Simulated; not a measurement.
# NiS: magnetic states

Aim: for NiS, compare magnetic states; the runs are single point and relaxing cell and atoms.

Program: an electronic-structure code. Level of theory: DFT PBEsol+U, scalar-relativistic, plane waves, PAW. These are calculated values, not measurements.

**The experiment to reproduce.**

NiS, hexagonal NiAs-type phase

Q: Which phase is meant, and what is its c axis?
A: The NiAs-type form (P6₃/mmc), which is metastable at room temperature, where millerite is the stable form. A value quoted from earlier work gives c = 5.351 Å at room temperature, in the metallic state [1]. Cooling into the antiferromagnetic state lengthens c by about 1% [2], so a calculation for that state should not be judged against the room-temperature cell.

Q: When does the metal become a nonmetal?
A: At 246 K in polycrystalline Ni₀.₉₉₅S and 161 K in Ni₀.₉₈S [2]. Nickel vacancies lower the transition sharply; the two compositions were themselves estimated from these temperatures, using an earlier diagram [2]. Antiferromagnetic order sets in at the transition, according to earlier work cited there [2].

Q: How large is the gap?
A: Below the transition, the optical conductivity of both vacancy-containing samples has its onset near 0.15 eV, with a small Drude-like rise remaining at lower energy [2]. This is an onset read from the spectrum, not the gap of a stoichiometric crystal. The source treats it as a charge-transfer gap [2].

Q: Where do the valence and conduction states lie?
A: In the metallic phase, X-ray photoemission from polycrystalline NiS shows mainly Ni 3d states about 1.3 eV below the Fermi level, S 3p states near 4 eV and a further structure near 7 eV that the source's band calculation lacks [1]. Inverse photoemission places an empty e_g peak about 0.7 eV above the Fermi level [1]. Resolution is about 0.8 eV [1].

Q: And the core levels?
A: The Ni 2p₃/₂ and 2p₁/₂ binding energies are 853.4 and 870.7 eV, both with pronounced satellites [1]. These energies include relaxation around the core hole, which ground-state eigenvalues omit.

Sources

[1] "Electronic structure of NiS_{1-x}Se_x" (2000, arXiv:cond-mat/0004254)
[2] "Optical study of the metal-nonmetal transition in NiS" (1998, arXiv:cond-mat/9811329)

Compared below:

From “Phonons and Anisotropic Thermal Expansion Behaviour of NiX (X = S, Se, Te)”, 2019, arxiv:1902.08005, for a bulk crystal of NiS at 293 K: lattice constant a 3.4395 Å; lattice constant c 5.3514 Å.

The runs below are set against these values where they give the same quantity.

**1. The starting structure**

It takes space group P6_3/mmc (No. 194, hexagonal). The conventional cell has a = 3.425 Å, b = 3.425 Å, c = 5.340 Å, α = 90.00°, β = 90.00°, γ = 120.00°. Around Ni (site symmetry -3m) lie 6 S at 2.39 Å and 2 Ni at 2.67 Å. S (site symmetry -6m2) is surrounded by 6 Ni at 2.39 Å.

Structure file:

```
Ni S
1.0
     3.42500    0.00000    0.00000
    -1.71250    2.96614    0.00000
     0.00000    0.00000    5.34000
Ni S
2 2
Direct
  0.00000 0.00000 0.00000
  0.00000 0.00000 0.50000
  0.33333 0.66667 0.25000
  0.66667 0.33333 0.75000
```

The structure rests on an entry of the Crystallography Open Database; cell or positions may have been set otherwise for this series.

**2. Single point: NiS, moments +−**

Input file input.yaml:

```yaml
crystal:
  lattice:
    - [3.425, 0.0, 0.0]
    - [-1.7125, 2.966137008, 0.0]
    - [0.0, 0.0, 5.34]
  atoms:
    - { symbol: Ni, position: [0.0, 0.0, 0.0], spin: 1.5 }
    - { symbol: Ni, position: [0.0, 0.0, 0.5], spin: -1.5 }
    - { symbol: S, position: [0.3333333333, 0.6666666667, 0.25] }
    - { symbol: S, position: [0.6666666667, 0.3333333333, 0.75] }
magnetization:
  spin_polarized: true
scf:
  occupations: { method: gaussian, width: 0.02 }
output:
  forces: true
  stress: true
  populations: true
  write_density: true
  write_potential: true
  elf: true
  volumetric_format: npy
hamiltonian:
  hubbard: { sites: [{ species: Ni, l: d, u_eff: 3.0 }] }
  xc: pbesol
kpoints:
  mp_grid: { grid: [16, 16, 10] }
```

The run is started by

```
$ dft run input.yaml --threads 2 --pin off --max-ram 6144MiB --backend cpu --events-out ev --progress --plain --runs-dir out
```

Output:

```text
Warning: RAYON_NUM_THREADS=2 ignored (pool sized by the plan → 2); use --threads N
Ni: projections on atomic orbitals take those of the free atom [Ne] 3s2 3p6 3d8 4s2, of charge +0.00 (hamiltonian.pseudopotentials.projection_atoms); the dataset's partial waves leave at most 1.6e-6 of an orbital's norm unspanned inside its sphere
S: projections on atomic orbitals take those of the free atom [Ne] 3s2 3p4, of charge +0.00 (hamiltonian.pseudopotentials.projection_atoms); the dataset's partial waves leave at most 1.6e-7 of an orbital's norm unspanned inside its sphere
Engine: dft, x86_64-unknown-linux-gnu
Pseudopotentials: kind: paw
Pseudopotential: Ni, paw, valence charge 18, recommended cutoff 420 eV (normal), Ni.paw
Pseudopotential: S, paw, valence charge 6, recommended cutoff 420 eV (normal), S.paw
Functional definition: PBEsol
  exchange = pbesol_x
  correlation = pbesol_c
Crystal: 4 atoms, lattice volume = 54.249 Å³
Basis set: ecut = 420 eV, 1085 PW (Γ), exchange–correlation on 48×48×72 points (8 copies of the dense FFT grid, shifted against one another)
Bands: 31, of which v1, the nominal top of the filled ones, is band 24 counted from 1 (23 counted from 0)
Symmetry: 12 space group operations
Space group: P-3m1 (ITA 164), of the structure as read, at distance tolerance 3.8e-5 Å
Magnetic group: BNS 194.269 (UNI 1499), of the structure as read, at distance tolerance 3.8e-5 Å
k-points: 264 of 2560
Non-local potential: Ni, projectors of the file, l = 0: 3, l = 1: 2, l = 2: 3, l = 3: 1
Non-local potential: S, projectors of the file, l = 0: 2, l = 1: 2, l = 2: 2
PAW form: soft (Blöchl's): semilocal exchange-correlation on the pseudo side does not see the compensation charge
PAW frozen core: Ni, regenerated for the run's functional, and the local potential with it (the file was generated under x = pbe(κ = 0.804, μ = 0.2195149727645171), c = pbe(β = 0.06672455060314922))
PAW frozen core: S, regenerated for the run's functional, and the local potential with it (the file was generated under x = pbe(κ = 0.804, μ = 0.2195149727645171), c = pbe(β = 0.06672455060314922))
PAW one-centre angular grid: Ni, 590 points (default); XC on 64 Gauss nodes
PAW one-centre angular grid: S, 110 points (default); XC on 64 Gauss nodes
Initial density: superposition of atomic densities (chi_scale 0.1, normalization cell)
Starting moments: Σ|m| = 3 μB on 2 of 4 sites
Starting magnetic order: altermagnet, g-wave, bulk spin-momentum locking; spin-degenerate planes through Γ normal to [0 0 1], [1 -1 0], [1 2 0], [2 1 0] of the run's lattice
Initial wavefunctions: pseudopotential atomic-orbital guess
Functional: x = pbesol(κ = 0.804, μ = 0.12345679012345678), c = pbesol(β = 0.046)
SCF iter   1: F=—  HF=-13378.693386 eV  |F-HF|=—  |Δ(HF+E_count)|=         —  Δρ=1.12e-1 (↑1.12e-1 ↓1.12e-1)  dr2=1.14e1  dr2_m=3.00e0  M=-0.000 μB ∫|m|=1.171 μB  β_m=0.30  ethr=3.10e-3  ⟨swp⟩=4.9  Hψ=62821  notcnv=0
preconditioner: auto → Kerker (q_TF=auto, 2.673 Å⁻¹)  [metal: Δε(μ)=0.002 eV  Ē_g=10.010 eV  σ=0.020 eV  W_gap=0.06  n_scr=22 (ndim 8)  ℏωp=28.5 eV  f_vac=0.000  D(μ)=2.61/eV (n_scr^D=22)]
spin=Collinear: Kerker preconditioning applied to the charge; magnetization (m = ρ↑ − ρ↓) channel mixes plain (no charge-response kernel on spin).
SCF iter   2: F=—  HF=-13378.159355 eV  |F-HF|=—  |Δ(HF+E_count)|=   5.34e-1  Δρ=3.65e-2 (↑3.65e-2 ↓3.65e-2)  dr2=3.65e-1  dr2_m=4.08e-1  M=0.000 μB ∫|m|=1.802 μB  β_m=0.30  ethr=3.10e-3  ⟨swp⟩=3.0  Hψ=36849  notcnv=0  defer=1180
SCF iter   3: F=—  HF=-13378.314795 eV  |F-HF|=—  |Δ(HF+E_count)|=   1.55e-1  Δρ=2.90e-2 (↑2.90e-2 ↓2.90e-2)  dr2=4.35e-1  dr2_m=2.89e-1  M=-0.000 μB ∫|m|=1.720 μB  β_m=0.30  ethr=7.60e-4  ⟨swp⟩=2.1  Hψ=29170  notcnv=0  defer=1188
SCF iter   4: F=—  HF=-13378.359175 eV  |F-HF|=—  |Δ(HF+E_count)|=   4.44e-2  Δρ=1.40e-2 (↑1.40e-2 ↓1.40e-2)  dr2=1.39e-1  dr2_m=6.14e-2  M=0.000 μB ∫|m|=1.977 μB  β_m=1.00  ethr=7.60e-4  ⟨swp⟩=2.2  Hψ=25602  notcnv=0  defer=1162
SCF iter   5: F=—  HF=-13378.478313 eV  |F-HF|=—  |Δ(HF+E_count)|=   1.19e-1  Δρ=8.10e-3 (↑8.10e-3 ↓8.06e-3)  dr2=8.54e-2  dr2_m=1.05e-2  M=-0.000 μB ∫|m|=2.100 μB  β_m=1.00  ethr=2.90e-4  ⟨swp⟩=2.1  Hψ=23386  notcnv=0  defer=1172
SCF iter   6: F=—  HF=-13378.536340 eV  |F-HF|=—  |Δ(HF+E_count)|=   5.80e-2  Δρ=3.54e-3 (↑3.54e-3 ↓3.49e-3)  dr2=1.38e-2  dr2_m=1.17e-4  M=0.000 μB ∫|m|=2.102 μB  β_m=0.30  ethr=1.78e-4  ⟨swp⟩=2.3  Hψ=26032  notcnv=0  defer=1172
SCF iter   7: F=—  HF=-13378.587228 eV  |F-HF|=—  |Δ(HF+E_count)|=   5.09e-2  Δρ=4.23e-3 (↑4.23e-3 ↓4.04e-3)  dr2=5.75e-3  dr2_m=7.26e-3  M=-0.000 μB ∫|m|=2.182 μB  β_m=1.00  ethr=2.88e-5  ⟨swp⟩=2.2  Hψ=25080  notcnv=0  defer=1170
SCF iter   8: F=—  HF=-13378.614468 eV  |F-HF|=—  |Δ(HF+E_count)|=   2.72e-2  Δρ=2.06e-3 (↑1.69e-3 ↓2.06e-3)  dr2=7.69e-4  dr2_m=1.50e-3  M=0.000 μB ∫|m|=2.218 μB  β_m=1.00  ethr=1.20e-5  ⟨swp⟩=2.0  Hψ=24913  notcnv=0  defer=1170
SCF iter   9: F=—  HF=-13378.634330 eV  |F-HF|=—  |Δ(HF+E_count)|=   1.99e-2  Δρ=2.73e-3 (↑2.73e-3 ↓2.32e-3)  dr2=2.53e-3  dr2_m=2.50e-3  M=-0.000 μB ∫|m|=2.262 μB  β_m=1.00  ethr=1.60e-6  ⟨swp⟩=2.0  Hψ=24202  notcnv=0  defer=1164
SCF iter  10: F=—  HF=-13378.647831 eV  |F-HF|=—  |Δ(HF+E_count)|=   1.35e-2  Δρ=3.05e-3 (↑3.05e-3 ↓3.04e-3)  dr2=8.01e-3  dr2_m=2.58e-3  M=-0.000 μB ∫|m|=2.307 μB  β_m=1.00  ethr=1.60e-6  ⟨swp⟩=2.0  Hψ=22440  notcnv=0  defer=1164
SCF iter  11: F=—  HF=-13378.657860 eV  |F-HF|=—  |Δ(HF+E_count)|=   1.00e-2  Δρ=3.26e-3 (↑3.26e-3 ↓3.19e-3)  dr2=1.29e-2  dr2_m=1.89e-3  M=-0.000 μB ∫|m|=2.346 μB  β_m=1.00  ethr=1.60e-6  ⟨swp⟩=2.0  Hψ=22633  notcnv=0  defer=1164
SCF iter  12: F=—  HF=-13378.667930 eV  |F-HF|=—  |Δ(HF+E_count)|=   1.01e-2  Δρ=4.91e-3 (↑4.89e-3 ↓4.91e-3)  dr2=3.67e-2  dr2_m=2.61e-3  M=-0.000 μB ∫|m|=2.391 μB  β_m=1.00  ethr=1.60e-6  ⟨swp⟩=2.0  Hψ=21412  notcnv=0  defer=1164
SCF iter  13: F=—  HF=-13378.677116 eV  |F-HF|=—  |Δ(HF+E_count)|=   9.19e-3  Δρ=6.23e-3 (↑6.23e-3 ↓6.21e-3)  dr2=6.63e-2  dr2_m=2.37e-3  M=-0.000 μB ∫|m|=2.434 μB  β_m=1.00  ethr=1.60e-6  ⟨swp⟩=2.0  Hψ=20325  notcnv=0  defer=1164
SCF iter  14: F=—  HF=-13378.679226 eV  |F-HF|=—  |Δ(HF+E_count)|=   2.11e-3  Δρ=5.60e-3 (↑5.59e-3 ↓5.60e-3)  dr2=5.85e-2  dr2_m=6.56e-4  M=-0.000 μB ∫|m|=2.456 μB  β_m=1.00  ethr=1.60e-6  ⟨swp⟩=2.0  Hψ=25708  notcnv=0  defer=1168
SCF iter  15: F=—  HF=-13378.683463 eV  |F-HF|=—  |Δ(HF+E_count)|=   4.24e-3  Δρ=5.83e-3 (↑5.83e-3 ↓5.83e-3)  dr2=6.36e-2  dr2_m=7.03e-4  M=0.000 μB ∫|m|=2.479 μB  β_m=1.00  ethr=1.60e-6  ⟨swp⟩=1.9  Hψ=21730  notcnv=0  defer=1168
SCF iter  16: F=—  HF=-13378.695620 eV  |F-HF|=—  |Δ(HF+E_count)|=   1.22e-2  Δρ=8.54e-3 (↑8.52e-3 ↓8.54e-3)  dr2=1.33e-1  dr2_m=2.37e-3  M=0.000 μB ∫|m|=2.522 μB  β_m=1.00  ethr=1.60e-6  ⟨swp⟩=2.0  Hψ=26373  notcnv=0  defer=1172
SCF iter  17: F=—  HF=-13378.684884 eV  |F-HF|=—  |Δ(HF+E_count)|=   1.07e-2  Δρ=5.47e-3 (↑5.47e-3 ↓5.47e-3)  dr2=5.87e-2  dr2_m=4.41e-5  M=0.000 μB ∫|m|=2.517 μB  β_m=0.30  ethr=1.60e-6  ⟨swp⟩=2.2  Hψ=31038  notcnv=0  defer=1176
Mixer restart at iter 17: flushing history
spin-set hold released at iteration 17 (site moments' squared step at or under half its running peak, from the soft ceiling on): the magnetisation degrees of freedom join the quasi-Newton model from the next iteration; the mixer history was flushed
SCF iter  18: F=—  HF=-13378.680098 eV  |F-HF|=—  |Δ(HF+E_count)|=   4.79e-3  Δρ=2.22e-3 (↑2.20e-3 ↓2.22e-3)  dr2=3.54e-3  dr2_m=1.42e-3  M=0.000 μB ∫|m|=2.487 μB  β_m=0.32  ethr=1.60e-6  ⟨swp⟩=2.9  Hψ=34902  notcnv=0  defer=1176
SCF iter  19: F=—  HF=-13378.680203 eV  |F-HF|=—  |Δ(HF+E_count)|=   1.06e-4  Δρ=1.43e-3 (↑1.43e-3 ↓1.42e-3)  dr2=2.42e-3  dr2_m=5.31e-4  M=0.000 μB ∫|m|=2.488 μB  β_m=0.48  ethr=1.60e-6  ⟨swp⟩=2.0  Hψ=31477  notcnv=0  defer=1178
SCF iter  20: F=—  HF=-13378.680441 eV  |F-HF|=—  |Δ(HF+E_count)|=   2.38e-4  Δρ=8.47e-4 (↑7.32e-4 ↓8.47e-4)  dr2=3.48e-4  dr2_m=1.50e-4  M=-0.000 μB ∫|m|=2.479 μB  β_m=0.74  ethr=1.60e-6  ⟨swp⟩=2.0  Hψ=29497  notcnv=0  defer=1178
SCF iter  21: F=—  HF=-13378.680636 eV  |F-HF|=—  |Δ(HF+E_count)|=   1.95e-4  Δρ=1.06e-3 (↑1.06e-3 ↓4.80e-4)  dr2=9.19e-4  dr2_m=5.34e-5  M=0.000 μB ∫|m|=2.473 μB  β_m=0.56  ethr=7.25e-7  ⟨swp⟩=2.1  Hψ=27035  notcnv=0  defer=1178
SCF iter  22: F=—  HF=-13378.680540 eV  |F-HF|=—  |Δ(HF+E_count)|=   9.52e-5  Δρ=3.25e-4 (↑8.25e-5 ↓3.25e-4)  dr2=5.38e-5  dr2_m=1.11e-5  M=-0.000 μB ∫|m|=2.472 μB  β_m=0.60  ethr=7.25e-7  ⟨swp⟩=2.0  Hψ=27347  notcnv=0  defer=1178
SCF iter  23: F=—  HF=-13378.680544 eV  |F-HF|=—  |Δ(HF+E_count)|=   3.23e-6  Δρ=7.85e-5 (↑4.12e-5 ↓7.85e-5)  dr2=2.29e-6  dr2_m=9.33e-7  M=-0.000 μB ∫|m|=2.473 μB  β_m=0.80  ethr=1.12e-7  ⟨swp⟩=2.3  Hψ=21608  notcnv=0  defer=1180
SCF iter  24: F=—  HF=-13378.680545 eV  |F-HF|=—  |Δ(HF+E_count)|=   8.54e-7  Δρ=2.13e-5 (↑1.78e-5 ↓2.13e-5)  dr2=1.37e-7  dr2_m=1.57e-7  M=-0.000 μB ∫|m|=2.472 μB  β_m=0.89  ethr=4.76e-9  ⟨swp⟩=2.1  Hψ=21693  notcnv=0  defer=1180
iter 25 met the thresholds in force, and the SCF goes on: an eigenvalue changes by 0.80 meV, over its tolerance of 0.50 meV (output.eigenvalues, Limitations)
SCF iter  25: F=-13378.680545 eV  HF=-13378.680545 eV  |F-HF|=2.15e-8  |Δ(HF+E_count)|=   8.04e-8  Δρ=5.86e-6 (↑5.86e-6 ↓4.93e-6)  dr2=3.33e-8  dr2_m=5.11e-9  M=0.000 μB ∫|m|=2.472 μB  β_m=0.95  ethr=2.08e-10  ⟨swp⟩=12.3  Hψ=109992  notcnv=0
SCF iter  26: F=-13378.680545 eV  HF=-13378.680545 eV  |F-HF|=1.82e-11  |Δ(HF+E_count)|=   1.62e-9  Δρ=4.57e-7 (↑4.57e-7 ↓2.15e-7)  dr2=9.15e-11  dr2_m=3.09e-11  M=0.000 μB ∫|m|=2.472 μB  ethr=6.94e-11  ⟨swp⟩=5.2  Hψ=85813  notcnv=0
SCF 1 converged in 26 iterations: F = -13378.680545 eV  dr2 = 9.15e-11
SCF converged after 26 iterations
an eigenvalue changed by more than its tolerance at an iteration that met the thresholds in force, so the SCF went on 1 time: the last check found none over its tolerance
Magnetization: 0.0000 μB (24.0000 up, 24.0000 down)
Absolute magnetization: 2.4735 μB (∫|ρ↑−ρ↓|, with the PAW one-centre terms)
Spin contamination: 1.3021 ħ² per cell (⟨S²⟩ above its minimum at these occupations)
Per-site moments (μB) at R_I (Å): [(1.0621543357771734, 0.9841763609148465), (-1.0621549457130737, 0.9841763609148465), (2.1455582304663803e-7, 0.9841763609148467), (2.145558231659593e-7, 0.9841763609148465)]
Free energy (F): -13378.680545 eV
Harris-Foulkes:  -13378.680545 eV  (|F-HF|=1.82e-11)
Internal energy: -13378.680545 eV  (E = F + TS)
E sigma→0 (E₀):  -13378.680545 eV
Fermi energy:    12.822670 eV
--- Per-component energies (eV) ---
  E_band       = -722.563285
  E_kinetic    = 778.986139
  E_local      = -8972.733278  (includes V_loc(G=0)·N_el)
  E_nonlocal   = 1344.580956
  E_hartree    = 3806.508660
  E_xc         = -360.024170
  E_vxc        = -391.943032  (∫ρ·V_xc dr)
  E_hubbard    = 2.051955  (on-site DFT+U / exact-exchange correction)
  E_vhub       = -21.978306  (the Hubbard potential's part of the band-sum identity)
  E_paw        = -4367.543154  (= ΣΔE_a)
  E_vpaw       = -1072.494001  (= ΣTr[D̂ρ^β])
  E_aug_tail   = 0.000896  (compensation charges beyond the density's cutoff)
  E_ewald      = -5611.027025
  E_core_change = 0.518476  (= ΣΔE_core)
  E_smearing   = -0.000000  (= −TS)
  E_closure    = 0.000000  (closes the sum)
  Σ components = -13378.680545   (vs F -13378.680545, Δ=0.00e0)
--- Forces (eV/Å), atoms counted from 1 ---
  atom   1  Ni    -0.00000000     0.00000000     0.00000000
  atom   2  Ni     0.00000000     0.00000000     0.00000000
  atom   3  S     -0.00000000     0.00000000     0.00000129
  atom   4  S      0.00000000    -0.00000000    -0.00000129
  max |Σ_I F_I| component: 1.85e-17 eV/Å
--- Stress (GPa, compression-positive) ---
       -0.135127      -0.000000      -0.000000
       -0.000000      -0.135127      -0.000000
       -0.000000      -0.000000      -2.109085
  P = ⅓ Tr σ = -0.7931 GPa (-7.931 kbar)
--- Band table (eV; the first three rows and the last of 528) ---
  k-point 0 ↑: bands = ["-90.9488", "-89.6072", "-51.5310", "-51.4783", "-51.4783", "-50.2102", "-50.1791", "-50.1791", "-2.7432", "-0.4170", "5.0215", "7.2565", "7.2565", "8.2135", "8.8202", "8.8202", "9.4812", "9.4812", "10.6968", "10.6968", "11.0986", "11.4874", "11.4874", "12.1338", "14.3868", "14.3868", "16.5108", "17.1669", "19.5964", "19.5964", "22.9274"]
  k-point 1 ↑: bands = ["-90.9488", "-89.6072", "-51.5310", "-51.4783", "-51.4783", "-50.2103", "-50.1791", "-50.1791", "-2.7041", "-0.5112", "5.1682", "7.2724", "7.2724", "8.2227", "8.8307", "8.8307", "9.4466", "9.4466", "10.5685", "10.5685", "11.0392", "11.6574", "11.6574", "11.9345", "14.3614", "14.3614", "16.5994", "17.3522", "19.6089", "19.6089", "22.6196"]
  k-point 2 ↑: bands = ["-90.9487", "-89.6071", "-51.5309", "-51.4783", "-51.4783", "-50.2104", "-50.1791", "-50.1791", "-2.5880", "-0.7620", "5.5729", "7.3165", "7.3165", "8.2335", "8.8598", "8.8598", "9.3500", "9.3500", "10.3509", "10.3509", "10.8744", "11.4502", "11.9940", "11.9940", "14.2873", "14.2873", "16.8507", "17.7879", "19.6555", "19.6555", "21.8456"]
  k-point 263 ↓: bands = ["-90.9485", "-89.6068", "-51.5302", "-51.4809", "-51.4805", "-50.2105", "-50.1820", "-50.1815", "-0.3583", "-0.3398", "6.1382", "6.1717", "6.7430", "6.7634", "7.7990", "7.8017", "9.2713", "9.3509", "9.3857", "9.9742", "10.3990", "10.4868", "10.9767", "10.9926", "14.2383", "14.3469", "18.1863", "18.2290", "18.9876", "19.0652", "21.7510"]
Occupation matrices written to <dir>
--- Löwdin populations: 4 sites ---
  site symbol       q [e]    m [muB]
     0     Ni     17.2993     1.0156
     1     Ni     17.2993    -1.0156
     2      S      6.5057     0.0000
     3      S      6.5057     0.0000
  spilling = 0.008125 (of n_electrons = 48.000000)
```

It took 66 s on 2 threads of Intel Xeon Platinum 8259CL at 2.50GHz (Skylake/Cascade Lake), shared host; peak memory 1.1 GiB.

By site:

| atom | moment in the atom's sphere (μB) | Löwdin electrons |
| --- | --- | --- |
| Ni1 | 1.06 | 17.30 |
| Ni2 | -1.06 | 17.30 |
| S3 | 0.00 | 6.51 |
| S4 | 0.00 | 6.51 |

The Löwdin counts miss 0.39 of the 48 electrons, which the atomic orbitals do not span, so they are no charges.

Density in a lattice plane of the grid's cell (edges 3.43 and 5.34 Å, at 0.000 of the third edge), which holds Ni.

Ten even steps from ' ' (0.15 e/Å³) to '@' (60.75 e/Å³):
```
++--..                      ..--
..                              
                                
                                
                                
                                
                                
..                              
++--..                      ..--
@@**::                      ::**
++--..                      ..--
..                              
                                
                                
                                
                                
                                
..                              
++--..                      ..--
@@**::                      ::**
```
Columns run along the first of these edges and rows up along the second, over one cell in 16 and 20 even steps from the bottom left corner. Atoms in the plane (fractional): Ni at (0.00, 0.00), Ni at (0.00, 0.50).

ELF in the same plane.

Ten even steps from ' ' (0.12) to '@' (0.73):
```
##**--::      ......      ::--**
==--..    ..--======--..    ..--
::..    ..==**##%%##**==..    ..
      ..--**%%@@@@@@%%**--..    
    ..::==##@@@@@@@@@@##==::..  
      ..--**%%@@@@@@%%**--..    
::..    ..==**##%%##**==..    ..
==--..    ..--======--..    ..--
##**--::      ......      ::--**
@@##==::..              ..::==##
##**--::      ......      ::--**
==--..    ..--======--..    ..--
::..    ..==**##%%##**==..    ..
      ..--**%%@@@@@@%%**--..    
    ..::==##@@@@@@@@@@##==::..  
      ..--**%%@@@@@@%%**--..    
::..    ..==**##%%##**==..    ..
==--..    ..--======--..    ..--
##**--::      ......      ::--**
@@%%++::..              ..::++%%
```
Columns run along the first of these edges and rows up along the second, over one cell in 16 and 20 even steps from the bottom left corner. Atoms in the plane (fractional): Ni at (0.00, 0.00), Ni at (0.00, 0.50).

Both are smooth fields of the valence electrons: close to the nuclei they are not physical.

Spin density (up less down) in a lattice plane of the grid's cell (edges 3.43 and 5.34 Å, at 0.000 of the third edge), which holds Ni.

Ten even steps from ' ' (-4.09 e/Å³) to '@' (4.52 e/Å³):
```
##**++======================++**
==++==========================++
================================
================================
================================
================================
================================
================================
::::--======================--::
  ..--======================--..
::::--======================--::
================================
================================
================================
================================
================================
================================
==++==========================++
##**++======================++**
@@%%++======================++%%
```
Columns run along the first of these edges and rows up along the second, over one cell in 16 and 20 even steps from the bottom left corner. Atoms in the plane (fractional): Ni at (0.00, 0.00), Ni at (0.00, 0.50).

Maxima of ELF outside the ion cores: 0.87 on the S–Ni line, 0.8 Å from S; 0.87 in the shell around S, 0.7 Å from S; 0.86 beside S, off the lines to its neighbours, 0.8 Å from S.

(Part 1 of 4 ends here.)
